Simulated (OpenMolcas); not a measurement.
# V³⁺ among point charges: CASSCF and CASPT2 levels and susceptibility, part 2 of 2

Aim: the splitting of the states of V³⁺ in the field of 2 point charges, its lowest levels with spin-orbit coupling and its magnetic susceptibility.

OpenMolcas 26.06; ANO-RCC-VDZP, DKH2, active space 2 electrons in 5 orbitals (3d), orbitals: per spin and parity. Surroundings: 2 point charges of -3 e arranged as a linear pair (D∞h), 2.18 Å from the ion. The steps go on from the part before.

## Step 6: CASPT2: IPEA 0.25, imaginary shift 0.1 (closed shells correlated: 3s 3p)

Contents of a.inp:

```
>>> COPY JOB001 $Project.JobIph
&CASPT2
Multistate=10 1 2 3 4 5 6 7 8 9 10
NoMult
Frozen=2 3
IPEA=0.25
Imaginary=0.1
MaxIter=60
WThr=0.0 0.3 0.05
PrWF=0.5
NoMix
>>> COPY JOB002 $Project.JobIph
&CASPT2
Multistate=15 1 2 3 4 5 6 7 8 9 10 11 12 13 14 15
NoMult
Frozen=2 3
IPEA=0.25
Imaginary=0.1
MaxIter=60
WThr=0.0 0.3 0.05
PrWF=0.5
NoMix
```

The log of the run:

```text
Orbital specifications:
      -----------------------

      Symmetry species                           1   2
                                                ag  au
      Frozen orbitals                            2   3
      Inactive orbitals                          1   3
      Active orbitals                            5   0
      Secondary orbitals                         7  13
      Deleted orbitals                           0   0
      Number of basis functions                 15  19
Type of calculation                        SS-CASPT2
      Fock operator                              state-specific
      IPEA shift                                 0.25
      Real shift                                 0.00
      Imaginary shift                            0.10
      The input orbitals will be transformed to quasi-canonical
Reference energy:        -950.7835719858
      E2 (Non-variational):      -0.2153714233
      Shift correction:          -0.0000843381
      E2 (Variational):          -0.2154557614
      Total energy:            -950.9990277472
      Residual norm:              0.0000004278
      Reference weight:           0.96111
      Contributions to the CASPT2 correlation energy
      Active & Virtual Only:         -0.0059397392
      One Inactive Excited:          -0.0715536336
      Two Inactive Excited:          -0.1378780505
Reference energy:        -950.7783873709
      E2 (Non-variational):      -0.2114466805
      Shift correction:          -0.0000851902
      E2 (Variational):          -0.2115318707
      Total energy:            -950.9899192416
      Residual norm:              0.0000005515
      Reference weight:           0.96165
      Contributions to the CASPT2 correlation energy
      Active & Virtual Only:         -0.0037263956
      One Inactive Excited:          -0.0720344594
      Two Inactive Excited:          -0.1356858255
::    CASPT2 Root  1     Total energy:   -950.99902775
::    CASPT2 Root  2     Total energy:   -950.98991924
::    CASPT2 Root  3     Total energy:   -950.98991924
::    CASPT2 Root  4     Total energy:   -950.97519770
::    CASPT2 Root  5     Total energy:   -950.97519769
::    CASPT2 Root  6     Total energy:   -950.96694918
::    CASPT2 Root  7     Total energy:   -950.96695003
::    CASPT2 Root  8     Total energy:   -950.91535002
::    CASPT2 Root  9     Total energy:   -950.86998566
::    CASPT2 Root 10     Total energy:   -950.86998569
Orbital specifications:
      -----------------------

      Symmetry species                           1   2
                                                ag  au
      Frozen orbitals                            2   3
      Inactive orbitals                          1   3
      Active orbitals                            5   0
      Secondary orbitals                         7  13
      Deleted orbitals                           0   0
      Number of basis functions                 15  19
Type of calculation                        SS-CASPT2
      Fock operator                              state-specific
      IPEA shift                                 0.25
      Real shift                                 0.00
      Imaginary shift                            0.10
      The input orbitals will be transformed to quasi-canonical
Reference energy:        -950.7366364692
      E2 (Non-variational):      -0.2229618521
      Shift correction:          -0.0000990886
      E2 (Variational):          -0.2230609407
      Total energy:            -950.9596974099
      Residual norm:              0.0000002387
      Reference weight:           0.95842
      Contributions to the CASPT2 correlation energy
      Active & Virtual Only:         -0.0098531127
      One Inactive Excited:          -0.0686965338
      Two Inactive Excited:          -0.1444122057
Reference energy:        -950.7364731414
      E2 (Non-variational):      -0.2172256049
      Shift correction:          -0.0000862053
      E2 (Variational):          -0.2173118102
      Total energy:            -950.9537849516
      Residual norm:              0.0000001701
      Reference weight:           0.96072
      Contributions to the CASPT2 correlation energy
      Active & Virtual Only:         -0.0052730756
      One Inactive Excited:          -0.0770104235
      Two Inactive Excited:          -0.1349421058
::    CASPT2 Root  1     Total energy:   -950.95969741
::    CASPT2 Root  2     Total energy:   -950.95378495
::    CASPT2 Root  3     Total energy:   -950.95378494
::    CASPT2 Root  4     Total energy:   -950.93606115
::    CASPT2 Root  5     Total energy:   -950.93606115
::    CASPT2 Root  6     Total energy:   -950.91580663
::    CASPT2 Root  7     Total energy:   -950.91580756
::    CASPT2 Root  8     Total energy:   -950.90359687
::    CASPT2 Root  9     Total energy:   -950.90362619
::    CASPT2 Root 10     Total energy:   -950.85529867
::    CASPT2 Root 11     Total energy:   -950.85526223
::    CASPT2 Root 12     Total energy:   -950.83188611
::    CASPT2 Root 13     Total energy:   -950.83188610
::    CASPT2 Root 14     Total energy:   -950.82788506
::    CASPT2 Root 15     Total energy:   -950.75344017
```

Time for this run: 2.1 s (1 thread, shared host).

SS-CASPT2: lowest energy less the reference's lowest, -0.2155 hartree; reference weights 0.947 to 0.963.

States without spin-orbit coupling:

```tsv
state	degeneracy	E (cm-1)	free-ion L (%)
3Sigma	1	0	F (58)
3Phi	2	1999	F (100)
3Pi	2	5230	F (89)
3Delta	2	7040	F (100)
1Sigma	1	8632	D (87)
1Gamma	2	9930	G (100)
1Pi	2	13820	D (92)
1Delta	2	18265	D (88)
3Sigma	1	18365	P (58)
1Phi	2	20941	G (100)
3Pi	2	28321	P (89)
1Delta	2	31549	G (88)
1Pi	2	36683	G (92)
1Sigma	1	37561	G (94)
1Sigma	1	53900	S (91)
```

With spin-orbit coupling:

```json
{"E (cm-1)": "0", "Degeneracy": "1", "2S+1": "3", "g": ""}
{"E (cm-1)": "25", "Degeneracy": "2", "2S+1": "3", "g": "0.00 0.00 4.00"}
{"E (cm-1)": "1710", "Degeneracy": "2", "2S+1": "3", "g": "0.00 0.00 2.00"}
{"E (cm-1)": "2030", "Degeneracy": "2", "2S+1": "3", "g": "0.00 0.00 6.00"}
{"E (cm-1)": "2340", "Degeneracy": "2", "2S+1": "3", "g": "0.00 0.00 10.00"}
{"E (cm-1)": "5170", "Degeneracy": "1", "2S+1": "3", "g": ""}
{"E (cm-1)": "5170", "Degeneracy": "1", "2S+1": "3", "g": ""}
{"E (cm-1)": "5230", "Degeneracy": "2", "2S+1": "3", "g": "0.00 0.00 1.96"}
{"E (cm-1)": "5330", "Degeneracy": "2", "2S+1": "3", "g": "0.00 0.00 5.97"}
{"E (cm-1)": "6900", "Degeneracy": "2", "2S+1": "3", "g": "0.00 0.00 0.04"}
{"E (cm-1)": "7110", "Degeneracy": "2", "2S+1": "3", "g": "0.00 0.00 4.03"}
{"E (cm-1)": "7280", "Degeneracy": "2", "2S+1": "3", "g": "0.00 0.00 8.00"}
{"E (cm-1)": "8690", "Degeneracy": "1", "2S+1": "1", "g": ""}
{"E (cm-1)": "9970", "Degeneracy": "2", "2S+1": "1", "g": "0.00 0.00 8.00"}
{"E (cm-1)": "13860", "Degeneracy": "2", "2S+1": "1", "g": "0.00 0.00 2.00"}
{"E (cm-1)": "18300", "Degeneracy": "2", "2S+1": "1", "g": "0.00 0.00 4.00"}
{"E (cm-1)": "18400", "Degeneracy": "1", "2S+1": "3", "g": ""}
{"E (cm-1)": "18410", "Degeneracy": "2", "2S+1": "3", "g": "0.00 0.00 4.00"}
{"E (cm-1)": "20980", "Degeneracy": "2", "2S+1": "1", "g": "0.00 0.00 6.00"}
{"E (cm-1)": "28240", "Degeneracy": "1", "2S+1": "3", "g": ""}
{"E (cm-1)": "28250", "Degeneracy": "1", "2S+1": "3", "g": ""}
{"E (cm-1)": "28360", "Degeneracy": "2", "2S+1": "3", "g": "0.00 0.00 2.00"}
{"E (cm-1)": "28460", "Degeneracy": "2", "2S+1": "3", "g": "0.00 0.00 6.00"}
{"E (cm-1)": "31590", "Degeneracy": "2", "2S+1": "1", "g": "0.00 0.00 4.01"}
```

Powder χT (cm³ K/mol): 0.09 at 2 K, 0.24 at 5 K, 0.46 at 10 K, 0.72 at 20 K, 0.87 at 50 K, 0.91 at 100 K, 0.93 at 150 K, 0.94 at 200 K, 0.96 at 250 K, 0.97 at 300 K.

## Step 7: The methods side by side

A. CASSCF
B. SS-CASPT2, IPEA 0.25, imaginary shift 0.1 (closed shells correlated: 3s 3p)

```tsv
method	ground state	first state of that spin (cm-1)	first gap with spin-orbit (cm-1)	χT at 300 K
A	3Sigma	3Phi 1138	23.5	0.97
B	3Sigma	3Phi 1999	25.2	0.97
```

## Step 8: Results

This closing draws on all 2 parts.

| quantity | value |
| --- | --- |
| method | SS-CASPT2, IPEA 0.25, imaginary shift 0.1 (closed shells correlated: 3s 3p) |
| spin-free ground state | 3Sigma, 1-fold in its orbital part |
| first state of the same spin within the active space | 3Phi at 2000 cm⁻¹ |
| lowest level | 1-fold |
| next level | 25.2 cm⁻¹ |
| χT at 300 K | 0.97 cm³ K/mol |
| effective moment at 300 K | 2.79 μB |

Cost by method:

```tsv
method	time of its own steps	time with the reference
A. CASSCF	5.5 s	5.5 s
B. SS-CASPT2, IPEA 0.25, imaginary shift 0.1, +3s 3p	2.1 s	7.6 s
```

Times are of one thread on a shared host.

In words: The spin-free ground state (3Sigma) comes to 58 % from free-ion F terms and keeps the highest spin of the shell. χT at 300 K is 0.97, against 1.00 cm³ K/mol for the spin alone; near agreement at one temperature doesn't show that the orbital moment is quenched. The field of point charges can differ much from that of real complexes. Point charges carry no covalency, so the field is a model and not that of real ligands.

Time and hardware: of two timed runs behind this, the shorter took 2.1 s of wall time and the longer 5.5 s, on one thread (processor not recorded). Launch command: `OMP_NUM_THREADS=1 MOLCAS_MEM=1689 MOLCAS_PROJECT=a pymolcas a.inp > a.log`.
